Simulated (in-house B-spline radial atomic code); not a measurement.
# Fm⁹⁷⁺: ionisation energy by several methods

Wanted: one ionisation energy, Fm⁹⁷⁺ to configuration 1s2, up the ladder of functionals.

Program: in-house B-spline radial atomic code version 1. Level of theory: non-relativistic, several functionals, spin-polarised, exact exchange averaged over the configuration; spherical all-electron atom at the radial basis limit. These are calculated values, not measurements, unless marked.

## (1) The system

```
element       : fermium (Z = 100)
charge        : +97
electrons     : 3
configuration : [He] 2s1
nucleus       : point
```

Outer shells as boxes (Hund's rule):

[He] 2s1
```
[He] core
2s [↑ ]
```

Where spins are not typed, each open shell is filled with up spins first.

## (2) r2SCAN0, a global hybrid

Settings of the run:

```ini
Z = 100
electrons = 3.0
configuration = [He] 2s1
hamiltonian = nr
method = r2scan0
spin_polarised = True
exact_exchange = averaged over the configuration
```

Run with:

```
python run_scf.py task.json out
```

The settings of every run stand in task.json; they run in order.

Main fields of the result record, rounded:

```text
{
  "status": "converged",
  "scf [iteration, energy, orbital gradient]": [
    [1, -11147.9603602, 0.364],
    [2, -11147.9617447, 0.000951],
    [3, -11147.9617447, 0.000477],
    [4, -11147.9617447, 0.00024],
    [5, -11147.9617447, 1.32e-06],
    [6, -11147.9617447, 2.92e-09]
  ],
  "energy [hartree]": {"total": -11147.9617447, "kinetic": 11147.8983939, "nuclear": -22397.5375638, "coulomb": 173.398977028, "exact_exchange": -17.9585187055, "xc": -53.7630331641},
  "orbitals [hartree, bohr; first row names the columns]": [
    ["name", "occ", "eps", "<r>", "<r^2>", "<1/r>", "r_max", "density_at_nucleus"],
    ["1s up", 1.0, -4902.7726, 0.015061, 0.00030264, 99.678, 0.010025, 316200.0],
    ["1s down", 1.0, -4901.5284, 0.015063, 0.0003027, 99.659, 0.010027, 316050.0],
    ["2s up", 1.0, -1206.6447, 0.060754, 0.0043058, 24.638, 0.052938, 38583.0]
  ],
  "sum_r [bohr^k]": {"-1": 223.9754, "1": 0.09087767, "2": 0.004911158},
  "density_at_nucleus [bohr^-3]": 670826.8,
  "spin_density_at_nucleus [bohr^-3]": 38731.24,
  "mass_velocity [hartree]": -7100.865,
  "darwin [hartree]": 5611.267,
  "radius_at_0.001 [bohr]": 0.2238,
  "radius_enclosing_fraction [bohr]": {"0.5": 0.01887, "0.9": 0.07113, "0.99": 0.1124},
  "slater [hartree]": {"F0(1s up,1s up)": 62.267, "F0(1s up,1s down)": 62.261, "F0(1s up,2s up)": 20.726, "G0(1s up,2s up)": 2.1472, "F0(1s down,1s down)": 62.255, "F0(1s down,2s up)": 20.725, "F0(2s up,2s up)": 14.852},
  "ionisation_energy [hartree]": 1210.30177
}
```

Wall time 0.16 s (1 thread, shared host).

The run also solves the next ion with the same method; the record keeps the difference, ionisation_energy. radius_at_0.001 is where the density falls to 0.001 electrons per bohr³. Meta-GGA runs start from a PBE run whose iterations are not counted.

Radial density 4πr²n(r) and radial functions P(r) = rR(r):

| r (bohr) | 4πr²n | 1s down | 2s up |
| --- | --- | --- | --- |
| 0.000760 | 4.182 | 1.4038 | 0.4901 |
| 0.00102 | 7.151 | 1.8356 | 0.6405 |
| 0.00137 | 12.03 | 2.3807 | 0.8298 |
| 0.00185 | 19.92 | 3.0643 | 1.0658 |
| 0.00249 | 31.74 | 3.8688 | 1.3405 |
| 0.00335 | 48.34 | 4.7763 | 1.6430 |
| 0.00450 | 69.21 | 5.7196 | 1.9405 |
| 0.00606 | 91.64 | 6.5914 | 2.1753 |
| 0.00815 | 108.6 | 7.1956 | 2.2432 |
| 0.0110 | 110.9 | 7.3089 | 2.0005 |
| 0.0147 | 93.01 | 6.7550 | 1.3209 |
| 0.0198 | 59.95 | 5.4752 | 0.0812 |
| 0.0267 | 30.18 | 3.7157 | -1.6060 |
| 0.0359 | 18.79 | 2.0011 | -3.2847 |
| 0.0483 | 19.52 | 0.7851 | -4.2761 |
| 0.0649 | 16.28 | 0.2029 | -4.0243 |
| 0.0874 | 7.206 | 0.0293 | -2.6841 |
| 0.118 | 1.360 | 0.0019 | -1.1664 |
| 0.158 | 0.09395 | 0.0000 | -0.3065 |
| 0.213 | 0.001484 | 0.0000 | -0.0385 |

Clear maxima of the radial density (full grid of the record): 0.0095, 0.048 bohr.

## (3) HSE06, a range-separated hybrid

Changes to the settings of step 2:

```diff
@@ -4,3 +4,3 @@
 hamiltonian = nr
-method = r2scan0
+method = hse06
 spin_polarised = True
```

From the record:

```text
{
  "status": "converged",
  "iterations": 6,
  "energy [hartree]": {"total": -11147.4434427, "kinetic": 11147.3878649, "nuclear": -22397.0266763, "coulomb": 173.393835815, "exact_exchange": -17.9105629538, "xc": -53.2879041214},
  "orbitals [hartree, bohr; first row names the columns]": [
    ["name", "occ", "eps", "<r>"],
    ["1s up", 1.0, -4900.7662, 0.015064],
    ["1s down", 1.0, -4899.4243, 0.015065],
    ["2s up", 1.0, -1206.3647, 0.060745]
  ],
  "sum_r [bohr^k]": {"-1": 223.9703, "1": 0.09087394, "2": 0.00491064},
  "ionisation_energy [hartree]": 1210.69036
}
```

Run time: 0.04 s. Hardware: 1 thread, shared host.

## (4) BHandHLYP, a global hybrid

Changes to the settings of step 3:

```diff
@@ -4,3 +4,3 @@
 hamiltonian = nr
-method = hse06
+method = bhandhlyp
 spin_polarised = True
```

From the record:

```text
{
  "status": "converged",
  "iterations": 6,
  "energy [hartree]": {"total": -11148.0218822, "kinetic": 11147.9265529, "nuclear": -22397.5697199, "coulomb": 173.402055064, "exact_exchange": -35.9165586354, "xc": -35.8642116699},
  "orbitals [hartree, bohr; first row names the columns]": [
    ["name", "occ", "eps", "<r>"],
    ["1s up", 1.0, -4906.9997, 0.015061],
    ["1s down", 1.0, -4905.4357, 0.015063],
    ["2s up", 1.0, -1207.7848, 0.060747]
  ],
  "sum_r [bohr^k]": {"-1": 223.9757, "1": 0.09087079, "2": 0.004910281},
  "ionisation_energy [hartree]": 1210.62946
}
```

Wall time 0.03 s (1 thread, shared host).

## (5) The ladder

| method | rung | total energy (hartree) | ΔSCF (eV) | −ε highest (eV) | ΔSCF less tabulated (eV) |
| --- | --- | --- | --- | --- | --- |
| r2SCAN0 | global hybrid | -11147.9617 | 32934.0 | 32834.5 (2s up) | -7548.2 |
| BHandHLYP | global hybrid | -11148.0219 | 32942.9 | 32865.5 (2s up) | -7539.3 |
| HSE06 | range-separated hybrid | -11147.4434 | 32944.6 | 32826.9 (2s up) | -7537.6 |

What this shows: Tables give 40482.2 ± 1.1 eV (tabulated theoretical; NIST Atomic Spectra Database) for the ionisation energy. HSE06 misses by -7537.6 eV, the least, and r2SCAN0 by -7548.2 eV (19 %), the most. All methods miss on the same side by much the same amount, which points to something that they share. These runs lack relativity altogether, which can outweigh the gaps between the methods, so the nearest may be so by luck. These runs leave out relativity, which matters at this nuclear charge.

Cost against accuracy (CPU time on one thread of a shared host; * marks runs that also wrote radial tables):

| method | CPU time | miss (eV) |
| --- | --- | --- |
| BHandHLYP | 0.03 s | -7539.3 |
| HSE06 | 0.04 s | -7537.6 |
| r2SCAN0* | 0.16 s | -7548.2 |
